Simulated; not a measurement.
# Ba2Cd: a listed cell, distorted in several ways

How do energy, forces, pressure and gap of Ba2Cd change under further strains and shifts, swapped elements? Each case is one self-consistent run.

Computed with an electronic-structure code (DFT PBEsol, scalar-relativistic, plane waves, PAW, unless a step's input says otherwise).

2 further runs of the same task are left out: 1 that didn't finish, 1 set aside as unsound or not needed.

### 1 The structure to begin with

It takes space group I4/mmm (No. 139, tetragonal). Conventional cell: a = 4.272 Å, b = 4.272 Å, c = 15.200 Å, α = 90.00°, β = 90.00°, γ = 90.00°. Around Ba (site symmetry 4mm) lie 4 Cd at 3.61 Å and 1 Ba at 3.95 Å. Cd (site symmetry 4/mmm) is surrounded by 8 Ba at 3.61 Å.

Coordinates:

```cif
data_structure
_symmetry_space_group_name_H-M 'P 1'
_symmetry_Int_Tables_number 1
_cell_length_a 8.1783
_cell_length_b 8.1783
_cell_length_c 8.1783
_cell_angle_alpha 149.720
_cell_angle_beta 149.720
_cell_angle_gamma 43.353
_cell_volume 138.70
loop_
_atom_site_label
_atom_site_type_symbol
_atom_site_fract_x
_atom_site_fract_y
_atom_site_fract_z
_atom_site_occupancy
Ba1 Ba 0.37000 0.37000 0.00000 1
Ba2 Ba 0.63000 0.63000 0.00000 1
Cd1 Cd 0.00000 0.00000 0.00000 1
```

The structure comes from the Crystallography Open Database.

### 2 Substitution of an element, cell strained: Cd → Hg, first probe

Against the listed cell: Hg takes all sites of Cd, and lengths are scaled by 0.987 as a first guess of the size; strain xx, yy, zz, yz, xz, xy = +3.3, +3.3, +3.3, +0.0, +0.0, +0.0 %.

Input file input.yaml:

```yaml
crystal:
  lattice:
    - [-2.1787897065, 2.1787897065, 7.7522480195]
    - [2.1787897065, -2.1787897065, 7.7522480195]
    - [2.1787897065, 2.1787897065, -7.7522480195]
  atoms:
    - { symbol: Ba, position: [0.37, 0.37, 0.0] }
    - { symbol: Ba, position: [0.63, 0.63, 0.0] }
    - { symbol: Hg, position: [0.0, 0.0, 0.0] }
basis:
  ecutwfc: 420
kpoints:
  mp_grid: { grid: [6, 6, 6] }
hamiltonian:
  xc: pbesol
scf:
  occupations: { method: gaussian, width: 0.1 }
output:
  forces: true
  stress: true
  eigenvalues: true
```

Launch:

```
$ dft run input.yaml --threads 1 --pin off --max-ram 1331MiB --backend cpu --events-out ev --progress --plain --runs-dir out
```

Standard output, shortened:

```text
Warning: RAYON_NUM_THREADS=1 ignored (pool sized by the plan → 1); use --threads N
[...]
Pseudopotentials: kind: paw
Pseudopotential: Ba, paw, valence charge 10, recommended cutoff 420 eV (normal), Ba.paw
Pseudopotential: Hg, paw, valence charge 20, recommended cutoff 420 eV (normal), Hg.paw
Functional definition: PBEsol
[...]
Crystal: 3 atoms, lattice volume = 147.204 Å³
Basis set: ecut = 420 eV, 2873 PW (Γ), FFT grids on a1+a3, a2+a3, a3, exchange–correlation on 60×60×120 points (8 copies of the dense FFT grid, shifted against one another)
Bands: 24, of which v1, the nominal top of the filled ones, is band 20 counted from 1 (19 counted from 0)
Symmetry: 16 space group operations
Space group: I4/mmm (ITA 139), of the structure as read, at distance tolerance 5.3e-5 Å
k-points: 30 of 216
[...]
SCF iter   1: F=—  HF=-25394.327708 eV  |F-HF|=—  |Δ(HF+E_count)|=         —  Δρ=1.67e-3  dr2=4.64e-3  ethr=1.77e-3  ⟨swp⟩=7.1  Hψ=3538  notcnv=0
[...]
SCF iter   6: F=-25394.327063 eV  HF=-25394.327063 eV  |F-HF|=5.37e-8  |Δ(HF+E_count)|=   3.82e-8  Δρ=3.91e-6  dr2=7.82e-8  ethr=2.50e-10  ⟨swp⟩=6.2  Hψ=4216  notcnv=0
[...]
SCF converged after 6 iterations
Free energy (F): -25394.327063 eV
[...]
E sigma→0 (E₀):  -25394.317248 eV
Entropy (-TS):   -0.019630 eV (-6.543 meV/atom)
Fermi energy:    7.200232 eV
[...]
--- Forces (eV/Å), atoms counted from 1 ---
  atom   1  Ba     0.00000000    -0.00000000     0.22342570
  atom   2  Ba     0.00000000     0.00000000    -0.22342570
  atom   3  Hg     0.00000000     0.00000000     0.00000000
[...]
--- Stress (GPa, compression-positive) ---
       -2.240964       0.000000       0.000000
        0.000000      -2.240964      -0.000000
        0.000000       0.000000      -2.008284
  P = ⅓ Tr σ = -2.1634 GPa (-21.634 kbar)
--- Band table (eV; the first three rows and the last of 30) ---
  k-point 0: bands = ["-107.8490", "-56.2199", "-56.2095", "-56.2095", "-21.5418", "-21.5084", "-6.9636", "-6.5391", "-6.5391", "-6.5384", "-6.5384", "-6.5068", "0.2882", "0.3713", "0.4166", "0.4176", "0.4176", "1.9350", "5.9293", "6.5265", "7.8365", "8.1933", "8.5692", "9.1555"]
[...]
```

Wall time 3 s (1 thread of an x86-64 CPU, shared host); peak memory 0.51 GiB.

### 3 Substitution of an element, cell strained: Cd → Hg

Changes to input.yaml since step 2:

```diff
@@ -12,3 +12,3 @@
 kpoints:
-  mp_grid: { grid: [6, 6, 6] }
+  mp_grid: { grid: [14, 14, 14] }
 hamiltonian:
```

Launch:

```
$ dft run input.yaml --threads 1 --pin off --max-ram 1331MiB --backend cpu --events-out ev --progress --plain --runs-dir out
```

Standard output, shortened:

```text
Warning: RAYON_NUM_THREADS=1 ignored (pool sized by the plan → 1); use --threads N
[...]
[... 4 set-up lines as earlier in the session ...]
[...]
Crystal: 3 atoms, lattice volume = 147.204 Å³
Basis set: ecut = 420 eV, 2873 PW (Γ), FFT grids on a1+a3, a2+a3, a3, exchange–correlation on 60×60×120 points (8 copies of the dense FFT grid, shifted against one another)
Bands: 24, of which v1, the nominal top of the filled ones, is band 20 counted from 1 (19 counted from 0)
[... 2 set-up lines as earlier in the session ...]
k-points: 244 of 2744
[...]
SCF iter   1: F=—  HF=-25394.326263 eV  |F-HF|=—  |Δ(HF+E_count)|=         —  Δρ=1.65e-3  dr2=5.52e-3  ethr=1.77e-3  ⟨swp⟩=7.2  Hψ=28889  notcnv=0
[...]
SCF iter   6: F=-25394.325621 eV  HF=-25394.325621 eV  |F-HF|=7.65e-9  |Δ(HF+E_count)|=   4.09e-8  Δρ=3.87e-6  dr2=4.28e-8  ethr=2.50e-10  ⟨swp⟩=8.2  Hψ=33714  notcnv=0
[...]
SCF converged after 6 iterations
Free energy (F): -25394.325621 eV
[...]
E sigma→0 (E₀):  -25394.316649 eV
Entropy (-TS):   -0.017944 eV (-5.981 meV/atom)
Fermi energy:    7.228776 eV
[...]
--- Forces (eV/Å), atoms counted from 1 ---
  atom   1  Ba    -0.00000000     0.00000000     0.21355704
  atom   2  Ba     0.00000000     0.00000000    -0.21355704
  atom   3  Hg     0.00000000     0.00000000    -0.00000000
[...]
--- Stress (GPa, compression-positive) ---
       -2.252531      -0.000000       0.000000
       -0.000000      -2.252531      -0.000000
        0.000000       0.000000      -1.978136
  P = ⅓ Tr σ = -2.1611 GPa (-21.611 kbar)
--- Band table (eV; the first three rows and the last of 244) ---
[... band rows left out ...]
[...]
```

Run time: 21 s. Hardware: 1 thread of an x86-64 CPU, shared host; peak memory 0.91 GiB.

### 4 A change within the space group

The change: strain xx, yy, zz, yz, xz, xy = -0.7, -0.7, -3.7, +0.0, +0.0, +0.0 %; atoms moved by 0.06 Å root mean square, at most 0.07 Å.

Input file input.yaml:

```yaml
crystal:
  lattice:
    - [-2.12102664, 2.12102664, 7.318724]
    - [2.12102664, -2.12102664, 7.318724]
    - [2.12102664, 2.12102664, -7.318724]
  atoms:
    - { symbol: Ba, position: [0.3651654808, 0.3651654808, 0.0] }
    - { symbol: Ba, position: [0.6348345192, 0.6348345192, 0.0] }
    - { symbol: Cd, position: [0.0, 0.0, 0.0] }
basis:
  ecutwfc: 420
kpoints:
  mp_grid: { grid: [12, 12, 12] }
hamiltonian:
  xc: pbesol
scf:
  occupations: { method: gaussian, width: 0.1 }
output:
  forces: true
  stress: true
  eigenvalues: true
```

Launch:

```
$ dft run input.yaml --threads 1 --pin off --max-ram 1331MiB --backend cpu --events-out ev --progress --plain --runs-dir out
```

Standard output, shortened:

```text
Warning: RAYON_NUM_THREADS=1 ignored (pool sized by the plan → 1); use --threads N
[...]
[... 2 set-up lines as earlier in the session ...]
Pseudopotential: Cd, paw, valence charge 20, recommended cutoff 420 eV (normal), Cd.paw
[... 1 set-up line as earlier in the session ...]
[...]
Crystal: 3 atoms, lattice volume = 131.701 Å³
Basis set: ecut = 420 eV, 2545 PW (Γ), FFT grids on a1+a3, a2+a3, a3, exchange–correlation on 60×60×108 points (8 copies of the dense FFT grid, shifted against one another)
Bands: 24, of which v1, the nominal top of the filled ones, is band 20 counted from 1 (19 counted from 0)
[... 1 set-up line as earlier in the session ...]
Space group: I4/mmm (ITA 139), of the structure as read, at distance tolerance 5.1e-5 Å
k-points: 163 of 1728
[...]
SCF iter   1: F=—  HF=-19909.961578 eV  |F-HF|=—  |Δ(HF+E_count)|=         —  Δρ=2.50e-3  dr2=9.42e-3  ethr=1.77e-3  ⟨swp⟩=6.8  Hψ=19959  notcnv=0
[...]
SCF iter   6: F=-19909.960361 eV  HF=-19909.960361 eV  |F-HF|=4.09e-8  |Δ(HF+E_count)|=   3.85e-8  Δρ=6.39e-6  dr2=8.73e-8  ethr=2.50e-10  ⟨swp⟩=8.5  Hψ=22742  notcnv=0
[...]
SCF converged after 6 iterations
Free energy (F): -19909.960361 eV
[...]
E sigma→0 (E₀):  -19909.952614 eV
Entropy (-TS):   -0.015493 eV (-5.164 meV/atom)
Fermi energy:    7.922997 eV
[...]
--- Forces (eV/Å), atoms counted from 1 ---
  atom   1  Ba     0.00000000     0.00000000     0.12997308
  atom   2  Ba     0.00000000     0.00000000    -0.12997308
  atom   3  Cd     0.00000000     0.00000000     0.00000000
[...]
--- Stress (GPa, compression-positive) ---
       -0.371467      -0.000000       0.000000
       -0.000000      -0.371467      -0.000000
        0.000000       0.000000      -0.082668
  P = ⅓ Tr σ = -0.2752 GPa (-2.752 kbar)
--- Band table (eV; the first three rows and the last of 163) ---
[... band rows left out ...]
[...]
```

Wall time 13 s (1 thread of an x86-64 CPU, shared host); peak memory 0.73 GiB.

### 5 A distortion of lower symmetry

The change: strain xx, yy, zz, yz, xz, xy = +0.0, +0.0, +6.0, +0.0, +0.0, +0.0 %; atoms moved by 0.25 Å root mean square, at most 0.35 Å.

Input file input.yaml:

```yaml
crystal:
  lattice:
    - [-2.13540192, 2.13540192, 8.053872]
    - [2.13540192, -2.13540192, 8.053872]
    - [2.13540192, 2.13540192, -8.053872]
  atoms:
    - { symbol: Ba, position: [0.378441413, 0.378441413, 0.0] }
    - { symbol: Ba, position: [0.6070088166, 0.6070088166, 0.0] }
    - { symbol: Cd, position: [0.0145497704, 0.0145497704, 0.0] }
basis:
  ecutwfc: 420
kpoints:
  mp_grid: { grid: [12, 12, 12] }
hamiltonian:
  xc: pbesol
scf:
  occupations: { method: gaussian, width: 0.1 }
output:
  forces: true
  stress: true
  eigenvalues: true
```

Launch:

```
$ dft run input.yaml --threads 1 --pin off --max-ram 1331MiB --backend cpu --events-out ev --progress --plain --runs-dir out
```

Standard output, shortened:

```text
Warning: RAYON_NUM_THREADS=1 ignored (pool sized by the plan → 1); use --threads N
[...]
[... 4 set-up lines as earlier in the session ...]
[...]
Crystal: 3 atoms, lattice volume = 146.901 Å³
Basis set: ecut = 420 eV, 2891 PW (Γ), FFT grids on a1+a3, a2+a3, a3, exchange–correlation on 60×60×120 points (8 copies of the dense FFT grid, shifted against one another)
Bands: 24, of which v1, the nominal top of the filled ones, is band 20 counted from 1 (19 counted from 0)
Symmetry: 8 space group operations
Space group: I4mm (ITA 107), of the structure as read, at distance tolerance 5.3e-5 Å
k-points: 163 of 1728 (time reversal used)
[...]
SCF iter   1: F=—  HF=-19909.676112 eV  |F-HF|=—  |Δ(HF+E_count)|=         —  Δρ=3.02e-3  dr2=4.10e-2  ethr=1.77e-3  ⟨swp⟩=6.8  Hψ=18844  notcnv=0
[...]
SCF iter   8: F=-19909.669506 eV  HF=-19909.669506 eV  |F-HF|=2.69e-9  |Δ(HF+E_count)|=   6.39e-9  Δρ=1.40e-6  dr2=6.72e-9  ethr=2.50e-10  ⟨swp⟩=6.3  Hψ=17211  notcnv=0
[...]
SCF converged after 8 iterations
Free energy (F): -19909.669506 eV
[...]
E sigma→0 (E₀):  -19909.660681 eV
Entropy (-TS):   -0.017650 eV (-5.883 meV/atom)
Fermi energy:    6.829152 eV
[...]
--- Forces (eV/Å), atoms counted from 1 ---
  atom   1  Ba    -0.00000000    -0.00000000    -0.20478477
  atom   2  Ba     0.00000000    -0.00000000     0.90359284
  atom   3  Cd     0.00000000     0.00000000    -0.69888859
[...]
--- Stress (GPa, compression-positive) ---
       -0.232107       0.000000      -0.000000
        0.000000      -0.232107       0.000000
       -0.000000       0.000000      -0.158436
  P = ⅓ Tr σ = -0.2075 GPa (-2.075 kbar)
--- Band table (eV; the first three rows and the last of 163) ---
[... band rows left out ...]
[...]
```

Wall time 24 s (1 thread of an x86-64 CPU, shared host); peak memory 0.77 GiB.

Sizes of the forces (eV/Å): Ba1 0.20, Ba2 0.90, Cd3 0.70.

### 6 Summary of results

| step | case | energy (meV/atom) | pressure (GPa) | largest force (eV/Å) | gap on the mesh (eV) |
| --- | --- | --- | --- | --- | --- |
| 3 | substitution of an element, cell strained: Cd → Hg | n/a | -2.2 | 0.21 | 0.00 |
| 4 | a change within the space group | +0.0 | -0.3 | 0.13 | 0.00 |
| 5 | a distortion of lower symmetry | +97.3 | -0.2 | 0.90 | 0.00 |

Energies are counted from step 4, with the smearing taken to zero. Other atoms or functionals have another zero of energy (n/a). A gap of 0.00 means none on the mesh at this level.

What this shows: Among the distorted cells of the listed formula and level the largest force, 0.90 eV/Å, acts on Ba2 in step 5. The distorted cells of the listed formula and level show no gap on the mesh. The runs treat Hg without spin-orbit coupling.
